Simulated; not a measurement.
# SnO: B on a O site, part 2 of 4

What does B on a O site do to the electrons of SnO? The defect is relaxed in a supercell and its densities are compared with the perfect crystal's.

DFT PBE, scalar-relativistic, plane waves, PAW. Earlier steps stand in the parts before.

## Step 4: The neutral defect

File input.yaml:

```yaml
crystal:
  lattice:
    - [-7.5972, -7.5972, 0.0]
    - [7.5972, -7.5972, 0.0]
    - [0.0, 7.5972, 9.6816]
  atoms:
    - { symbol: Sn, position: [0.9314007318, 0.1803431062, 0.6218471749] }
    - { symbol: Sn, position: [0.9331727029, 0.1912340274, 0.1240613064], spin: 0.2 }
    - { symbol: Sn, position: [0.6907313983, 0.4414453211, 0.6217758297] }
    - { symbol: Sn, position: [0.9363106724, 0.6848763723, 0.1227117297] }
    - { symbol: Sn, position: [0.4367738429, 0.1901069793, 0.6266613444] }
    - { symbol: Sn, position: [0.6867426081, 0.4353986692, 0.1219319097] }
    - { symbol: Sn, position: [0.9363825151, 0.6816626004, 0.617650475] }
    - { symbol: Sn, position: [0.4383012772, 0.1859957308, 0.1230690177] }
    - { symbol: Sn, position: [0.6852293235, 0.9362802154, 0.1228310285] }
    - { symbol: Sn, position: [0.1901590936, 0.436484369, 0.6266279442] }
    - { symbol: Sn, position: [0.4352199504, 0.6858412997, 0.12172411] }
    - { symbol: Sn, position: [0.6816420865, 0.9359907148, 0.6176290107] }
    - { symbol: Sn, position: [0.1866002017, 0.4378182938, 0.1228135121] }
    - { symbol: Sn, position: [0.4417742791, 0.6907070925, 0.6218404758] }
    - { symbol: Sn, position: [0.1912242951, 0.9324442204, 0.1238509953], spin: 0.2 }
    - { symbol: Sn, position: [0.1804780418, 0.9310475693, 0.6218133163] }
    - { symbol: Sn, position: [0.8196559883, 0.3091689266, 0.3777960669] }
    - { symbol: Sn, position: [0.5584658703, 0.068626095, 0.377798585] }
    - { symbol: Sn, position: [0.8143819932, 0.3148058569, 0.877206084] }
    - { symbol: Sn, position: [0.5626786083, 0.0631376692, 0.8773972946] }
    - { symbol: Sn, position: [0.8071118503, 0.8069883945, 0.8747473881], spin: 0.2 }
    - { symbol: Sn, position: [0.3181719836, 0.3182177238, 0.3823704537] }
    - { symbol: Sn, position: [0.5638462708, 0.5638093306, 0.8787054976] }
    - { symbol: Sn, position: [0.8098074813, 0.8097175562, 0.3735128529] }
    - { symbol: Sn, position: [0.0644153457, 0.0640504943, 0.3823320509] }
    - { symbol: Sn, position: [0.3149377604, 0.3140493064, 0.8787681895] }
    - { symbol: Sn, position: [0.5640090937, 0.5635832226, 0.3733983025] }
    - { symbol: Sn, position: [0.068338503, 0.0676622138, 0.8750125111], spin: 0.2 }
    - { symbol: Sn, position: [0.3151751167, 0.8137477973, 0.8772462823] }
    - { symbol: Sn, position: [0.0629767319, 0.5621612106, 0.8770638547] }
    - { symbol: Sn, position: [0.3092273597, 0.8194647409, 0.3777031994] }
    - { symbol: Sn, position: [0.068864504, 0.5581786592, 0.3777277514] }
    - { symbol: B, position: [-0.0010156649, -0.0012044522, -0.0023153424], spin: 0.57 }
    - { symbol: O, position: [-0.0057057039, -0.0059640627, 0.4991859351] }
    - { symbol: O, position: [0.0057133594, 0.4944713122, 0.4999787463] }
    - { symbol: O, position: [0.500426859, -0.0002931566, 0.0004091689] }
    - { symbol: O, position: [0.750015968, 0.2499559061, 0.4998639688] }
    - { symbol: O, position: [9.06011e-05, 0.5001927953, 0.0004300771] }
    - { symbol: O, position: [0.4945706782, 0.0054741855, 0.4999541405] }
    - { symbol: O, position: [0.751189747, 0.2483228927, -0.0011415399] }
    - { symbol: O, position: [0.5052196671, 0.5050371641, 0.4990968263] }
    - { symbol: O, position: [0.750598047, 0.7506021585, 0.0006030862] }
    - { symbol: O, position: [0.2507901186, 0.2506936043, 0.5014305565] }
    - { symbol: O, position: [0.5004116642, 0.4999259221, 0.0011008657] }
    - { symbol: O, position: [0.7501059421, 0.7499191852, 0.4998249324] }
    - { symbol: O, position: [0.2508131128, 0.249935206, 0.0011231163] }
    - { symbol: O, position: [0.2481046006, 0.7502887205, -0.001386282] }
    - { symbol: O, position: [0.2501487548, 0.7498957322, 0.499825807] }
    - { symbol: O, position: [0.7409206685, -0.000591504, -0.0001345344], spin: 0.07 }
    - { symbol: O, position: [0.0024952561, 0.2470144884, 0.5070616352] }
    - { symbol: O, position: [0.7400703239, -0.0023730162, 0.492835985] }
    - { symbol: O, position: [0.0010881827, 0.2590875001, -0.000112645], spin: 0.07 }
    - { symbol: O, position: [0.7531565822, 0.4952478491, 0.4928492219] }
    - { symbol: O, position: [-0.0006516944, 0.7406371613, -0.0001756627], spin: 0.07 }
    - { symbol: O, position: [0.259410128, 0.0001837064, -9.91187e-05], spin: 0.07 }
    - { symbol: O, position: [0.5047170865, 0.2599785441, 0.5070691955] }
    - { symbol: O, position: [0.7489624873, 0.4994655406, -0.0003058176] }
    - { symbol: O, position: [-0.0023984865, 0.7395973719, 0.4922366721] }
    - { symbol: O, position: [0.2474785373, 0.0025657676, 0.5075440965] }
    - { symbol: O, position: [0.5011524227, 0.250486155, 0.0005040043] }
    - { symbol: O, position: [0.2604888949, 0.504997681, 0.5076934457] }
    - { symbol: O, position: [0.4997736656, 0.7489055029, 0.0003975905] }
    - { symbol: O, position: [0.2504396888, 0.4999015637, -0.0005460583] }
    - { symbol: O, position: [0.4951415939, 0.7525782105, 0.492227995] }
magnetization:
  spin_polarized: true
basis:
  ecutwfc: 420
  fft_grid_basis: typed
kpoints:
  mp_grid: { grid: [1, 1, 1] }
hamiltonian:
  xc: pbe
  pseudopotentials: { kind: paw }
scf:
  occupations: { method: gaussian, width: 0.05 }
output:
  forces: true
  stress: false
  eigenvalues: true
  bader: true
  write_density: true
  volumetric_format: npy
  populations: true
```

The run is started by

```sh
$ dft run input.yaml --threads 8 --pin off --max-ram 16384MiB --backend cpu --events-out ev --progress --plain --runs-dir out
```

Output:

```text
Warning: RAYON_NUM_THREADS=8 ignored (pool sized by the plan → 8); use --threads N
Engine: dft, aarch64-unknown-linux-gnu
Pseudopotentials: kind: paw
Pseudopotential: Sn, paw, valence charge 14, recommended cutoff 420 eV (normal), Sn.paw
Pseudopotential: B, paw, valence charge 3, recommended cutoff 420 eV (normal), B.paw
Pseudopotential: O, paw, valence charge 6, recommended cutoff 420 eV (normal), O.paw
Functional definition: PBE
  parameter kappa = 0.804
  parameter beta = 0.06672455060314922
  exchange = pbe_x(kappa = kappa, mu = beta*pi^2/3)
  correlation = pbe_c(beta = beta)
Crystal: 64 atoms, lattice volume = 1117.594 Å³
Basis set: ecut = 420 eV, 21881 PW (Γ), exchange–correlation on 144×144×180 points (8 copies of the dense FFT grid, shifted against one another)
Bands: 384, of which v1, the nominal top of the filled ones, is band 319 counted from 1 (318 counted from 0)
Symmetry: 1 space group operations
Space group: P1 (ITA 1), of the structure as read, at distance tolerance 1.0e-4 Å
Magnetic group: BNS 1.1 (UNI 1), of the structure as read, at distance tolerance 1.0e-4 Å
k-points: 1
Non-local potential: Sn, projectors of the file, l = 0: 2, l = 1: 2, l = 2: 2, l = 3: 2
Non-local potential: B, projectors of the file, l = 0: 2, l = 1: 2, l = 2: 1
Non-local potential: O, projectors of the file, l = 0: 2, l = 1: 2, l = 2: 1
PAW form: soft (Blöchl's): semilocal exchange-correlation on the pseudo side does not see the compensation charge
PAW one-centre angular grid: Sn, 590 points (default); XC on 64 Gauss nodes
PAW one-centre angular grid: B, 110 points (default); XC on 64 Gauss nodes
PAW one-centre angular grid: O, 110 points (default); XC on 64 Gauss nodes
Initial density: superposition of atomic densities (chi_scale 0.1, normalization cell, long waves kept (reshape's long-wave potential 0.48 eV rms))
Starting moments: Σ|m| = 1.65 μB on 9 of 64 sites
Initial wavefunctions: pseudopotential atomic-orbital guess
Functional: x = pbe(κ = 0.804, μ = 0.2195149727645171), c = pbe(β = 0.06672455060314922)
SCF iter   1: F=—  HF=-210535.621312 eV  |F-HF|=—  |Δ(HF+E_count)|=         —  Δρ=3.12e-2 (↑2.85e-2 ↓3.12e-2)  dr2=9.88e1  dr2_m=1.55e-1  M=0.514 μB ∫|m|=0.620 μB  β_m=0.30  ethr=3.10e-3  ⟨swp⟩=6.0  Hψ=3342  notcnv=0  defer=3
preconditioner: auto → Resta (q_TF=auto, 2.484 Å⁻¹)  ε∞=3.3  [insulator: Δε(μ)=0.895 eV  Ē_g=18.308 eV  σ=0.050 eV  W_gap=0.67  n_scr=290 (ndim 8)  ℏωp=28.0 eV  f_vac=0.000  D(μ)=44.61/eV (n_scr^D=388)  ε∞_Penn≈3.3]
spin=Collinear: Resta preconditioning applied to the charge; magnetization (m = ρ↑ − ρ↓) channel mixes plain (no charge-response kernel on spin).
SCF iter   2: F=—  HF=-210521.021058 eV  |F-HF|=—  |Δ(HF+E_count)|=    1.46e1  Δρ=1.64e-2 (↑1.60e-2 ↓1.64e-2)  dr2=1.66e1  dr2_m=8.24e-2  M=1.354 μB ∫|m|=1.410 μB  β_m=0.30  ethr=3.10e-3  ⟨swp⟩=3.0  Hψ=1162  notcnv=0  defer=116
SCF iter   3: F=—  HF=-210518.317478 eV  |F-HF|=—  |Δ(HF+E_count)|=    2.70e0  Δρ=1.00e-2 (↑9.49e-3 ↓1.00e-2)  dr2=7.21e0  dr2_m=2.92e-2  M=1.041 μB ∫|m|=1.144 μB  β_m=0.30  ethr=2.60e-3  ⟨swp⟩=3.0  Hψ=908  notcnv=0  defer=112
[... 9 lines left out ...]
spin-set hold released at iteration 11 (site moments contracting): the magnetisation degrees of freedom join the quasi-Newton model from the next iteration; the mixer history was flushed
[... 6 lines left out ...]
SCF iter  18: F=—  HF=-210517.500430 eV  |F-HF|=—  |Δ(HF+E_count)|=   9.69e-8  Δρ=2.91e-6 (↑1.36e-6 ↓2.91e-6)  dr2=1.41e-7  dr2_m=1.92e-8  M=2.972 μB ∫|m|=3.278 μB  β_m=0.63  ethr=1.57e-11  ⟨swp⟩=13.0  Hψ=4361  notcnv=0
SCF iter  19: F=—  HF=-210517.500430 eV  |F-HF|=—  |Δ(HF+E_count)|=   3.14e-9  Δρ=6.50e-7 (↑5.94e-7 ↓6.50e-7)  dr2=1.98e-9  dr2_m=3.60e-9  M=2.972 μB ∫|m|=3.278 μB  β_m=0.73  ethr=1.57e-11  ⟨swp⟩=2.0  Hψ=1754  notcnv=0
SCF iter  20: F=-210517.500430 eV  HF=-210517.500430 eV  |F-HF|=6.40e-10  |Δ(HF+E_count)|=   1.36e-8  Δρ=2.68e-7 (↑2.68e-7 ↓2.67e-7)  dr2=1.63e-9  dr2_m=3.13e-10  M=2.972 μB ∫|m|=3.278 μB  ethr=1.00e-12  ⟨swp⟩=3.5  Hψ=1664  notcnv=0
[... 116 lines left out ...]
    19     Sn     13.1783     0.0228
    20     Sn     13.2451     0.1551
    21     Sn     13.1724     0.0305
    22     Sn     13.1753     0.0278
    23     Sn     13.1903     0.0208
    24     Sn     13.1724     0.0304
    25     Sn     13.1753     0.0277
    26     Sn     13.1903     0.0207
    27     Sn     13.2446     0.1563
    28     Sn     13.1784     0.0230
    29     Sn     13.1783     0.0229
    30     Sn     13.1694     0.0460
    31     Sn     13.1695     0.0461
    32      B      3.6973     0.8740
    33      O      6.7528    -0.0047
    34      O      6.7526    -0.0045
    35      O      6.7449     0.0373
    36      O      6.7421     0.0154
    37      O      6.7449     0.0373
    38      O      6.7526    -0.0045
    39      O      6.7400     0.0053
    40      O      6.7528    -0.0047
    41      O      6.7399     0.0054
    42      O      6.7528    -0.0026
    43      O      6.7476    -0.0044
    44      O      6.7527    -0.0025
    45      O      6.7400     0.0055
    46      O      6.7401     0.0052
    47      O      6.7420     0.0154
    48      O      6.7421     0.0859
    49      O      6.7536     0.0070
    50      O      6.7536     0.0067
    51      O      6.7422     0.0856
    52      O      6.7536     0.0068
    53      O      6.7421     0.0857
    54      O      6.7422     0.0854
    55      O      6.7535     0.0070
    56      O      6.7554     0.0030
    57      O      6.7537     0.0066
    58      O      6.7536     0.0069
    59      O      6.7554     0.0030
    60      O      6.7536     0.0069
    61      O      6.7554     0.0030
    62      O      6.7554     0.0030
    63      O      6.7536     0.0066
  spilling = 0.003409 (of n_electrons = 637.000000)
--- Bader charges: 64 sites ---
  site symbol  charge [e]  shift [e]    m [muB]
     0     Sn      1.2671     0.0026     0.0483
     1     Sn      1.0499     0.0008     0.1694
     2     Sn      1.2675     0.0026     0.0481
     3     Sn      1.2603     0.0028     0.0264
     4     Sn      1.2516     0.0022     0.0216
     5     Sn      1.2608     0.0025     0.0295
     6     Sn      1.2631     0.0026     0.0338
     7     Sn      1.2604     0.0028     0.0264
     8     Sn      1.2604     0.0028     0.0263
     9     Sn      1.2518     0.0022     0.0217
    10     Sn      1.2609     0.0025     0.0294
    11     Sn      1.2632     0.0026     0.0338
    12     Sn      1.2600     0.0028     0.0264
    13     Sn      1.2673     0.0026     0.0471
    14     Sn      1.0513     0.0008     0.1700
    15     Sn      1.2673     0.0026     0.0474
    16     Sn      1.2670     0.0026     0.0473
    17     Sn      1.2670     0.0026     0.0472
    18     Sn      1.2601     0.0028     0.0263
    19     Sn      1.2599     0.0028     0.0263
    20     Sn      1.0517     0.0008     0.1701
    21     Sn      1.2624     0.0026     0.0336
    22     Sn      1.2617     0.0025     0.0293
    23     Sn      1.2522     0.0022     0.0218
    24     Sn      1.2624     0.0026     0.0335
    25     Sn      1.2617     0.0025     0.0292
    26     Sn      1.2522     0.0022     0.0218
    27     Sn      1.0523     0.0008     0.1711
    28     Sn      1.2599     0.0028     0.0264
    29     Sn      1.2600     0.0028     0.0263
    30     Sn      1.2670     0.0026     0.0463
    31     Sn      1.2669     0.0026     0.0464
    32      B     -0.6437     0.0025     0.8163
    33      O     -1.2629     0.0026    -0.0035
    34      O     -1.2631     0.0026    -0.0035
    35      O     -1.2485     0.0027     0.0364
    36      O     -1.2447     0.0023     0.0161
    37      O     -1.2485     0.0027     0.0364
    38      O     -1.2630     0.0026    -0.0034
    39      O     -1.2488     0.0027     0.0070
    40      O     -1.2630     0.0026    -0.0036
    41      O     -1.2488     0.0027     0.0071
    42      O     -1.2627     0.0024    -0.0007
    43      O     -1.2590     0.0025    -0.0035
    44      O     -1.2629     0.0024    -0.0005
    45      O     -1.2489     0.0027     0.0073
    46      O     -1.2488     0.0027     0.0070
    47      O     -1.2445     0.0023     0.0161
    48      O     -1.2366     0.0024     0.0857
    49      O     -1.2585     0.0025     0.0094
    50      O     -1.2587     0.0025     0.0091
    51      O     -1.2366     0.0024     0.0854
    52      O     -1.2587     0.0025     0.0091
    53      O     -1.2367     0.0024     0.0855
    54      O     -1.2367     0.0024     0.0853
    55      O     -1.2585     0.0025     0.0094
    56      O     -1.2625     0.0025     0.0045
    57      O     -1.2587     0.0025     0.0090
    58      O     -1.2584     0.0025     0.0092
    59      O     -1.2625     0.0025     0.0045
    60      O     -1.2585     0.0025     0.0092
    61      O     -1.2625     0.0025     0.0045
    62      O     -1.2626     0.0025     0.0045
    63      O     -1.2586     0.0025     0.0089
  estimated error of the sums over rays = 5.7e-4 e
```

Wall time 1.8 min (8 threads of Arm Neoverse V1, shared host); peak memory 2.6 GiB.

Spin density, up less down.

Spin density, up less down in a lattice plane of the grid's cell (edges 10.74 and 10.74 Å, at 0.000 of the third edge), which holds B and O.

Ten even steps from ' ' (-7.01 × 10⁻³ e/Å³) to '@' (257.79 × 10⁻³ e/Å³):
```
@@%%==..                                  ..==%%
----::..                                  ..::::
                                                
::                                              
##..                                          ..
++..                                          ..
                                                
                                                
::                                              
::                                              
::                                              
                                                
                                                
++..                                          ..
##..                                          ..
::                                              
                                                
--::::..                                  ..::--
@@%%==..                                  ..==%%
::@@++..  ==##++..    --::--    ..++##++  ..++@@
```
Columns run along the first of these edges and rows up along the second, over one cell in 24 and 20 even steps from the bottom left corner. Atoms in the plane (fractional): B at (1.00, 1.00), O at (0.50, 1.00), O at (0.00, 0.50), O at (0.75, 0.25), O at (0.75, 0.75), O at (0.50, 0.50), O at (0.25, 0.25), O at (0.25, 0.75), O at (0.74, 1.00), O at (0.00, 0.26), O at (1.00, 0.74), O at (0.26, 0.00), O at (0.75, 0.50), O at (0.50, 0.25), O at (0.50, 0.75), O at (0.25, 0.50).

What does the spin density show?

- The supercell carries 3.0 μB.

Density of the defect cell less that of the perfect one in a lattice plane of the grid's cell (edges 10.74 and 10.74 Å, at 0.000 of the third edge), which holds B and O.

Values in e/Å³, 12 rows by 12 columns:
```
-0.15  0.04 -0.04 -0.02  0.02 -0.01  0.01 -0.01  0.02  0.00 -0.04  0.03
-0.19 -0.04  0.00  0.02 -0.02 -0.02 -0.04 -0.02 -0.02  0.00 -0.01 -0.04
-0.21 -0.03  0.03 -0.01 -0.03  0.00 -0.01 -0.01 -0.01  0.00  0.00  0.00
 0.30  0.02 -0.02 -0.03 -0.02 -0.01  0.03 -0.01 -0.02 -0.01 -0.02  0.02
-0.01 -0.01 -0.02  0.00 -0.01 -0.01 -0.02 -0.01 -0.01 -0.01 -0.02 -0.01
 0.00 -0.01 -0.02  0.00  0.01  0.00 -0.01 -0.01  0.02  0.00 -0.03  0.00
-0.01 -0.01 -0.02 -0.01 -0.01 -0.01  0.01 -0.01 -0.01  0.00 -0.02 -0.01
 0.30  0.03 -0.02 -0.02 -0.01 -0.01  0.00 -0.01 -0.02 -0.03 -0.02  0.02
-0.21  0.01 -0.01  0.00  0.00 -0.02  0.00  0.02 -0.05 -0.01  0.04 -0.04
-0.19 -0.04 -0.01  0.01 -0.02 -0.02 -0.01 -0.01 -0.02  0.02  0.00 -0.04
-0.15  0.03 -0.04 -0.01  0.02 -0.02 -0.01 -0.01  0.02 -0.03 -0.04  0.04
-7.61 -0.15 -0.20 -0.22  0.31 -0.01  0.00  0.00  0.29 -0.20 -0.19 -0.15
```
Columns run along the first of these edges and rows up along the second, over one cell in 12 and 12 even steps from the bottom left corner. Atoms in the plane (fractional): B at (1.00, 1.00), O at (0.50, 1.00), O at (0.00, 0.50), O at (0.75, 0.25), O at (0.75, 0.75), O at (0.50, 0.50), O at (0.25, 0.25), O at (0.25, 0.75), O at (0.74, 1.00), O at (0.00, 0.26), O at (1.00, 0.74), O at (0.26, 0.00), O at (0.75, 0.50), O at (0.50, 0.25), O at (0.50, 0.75), O at (0.25, 0.50).

[end of part 2 of 4]
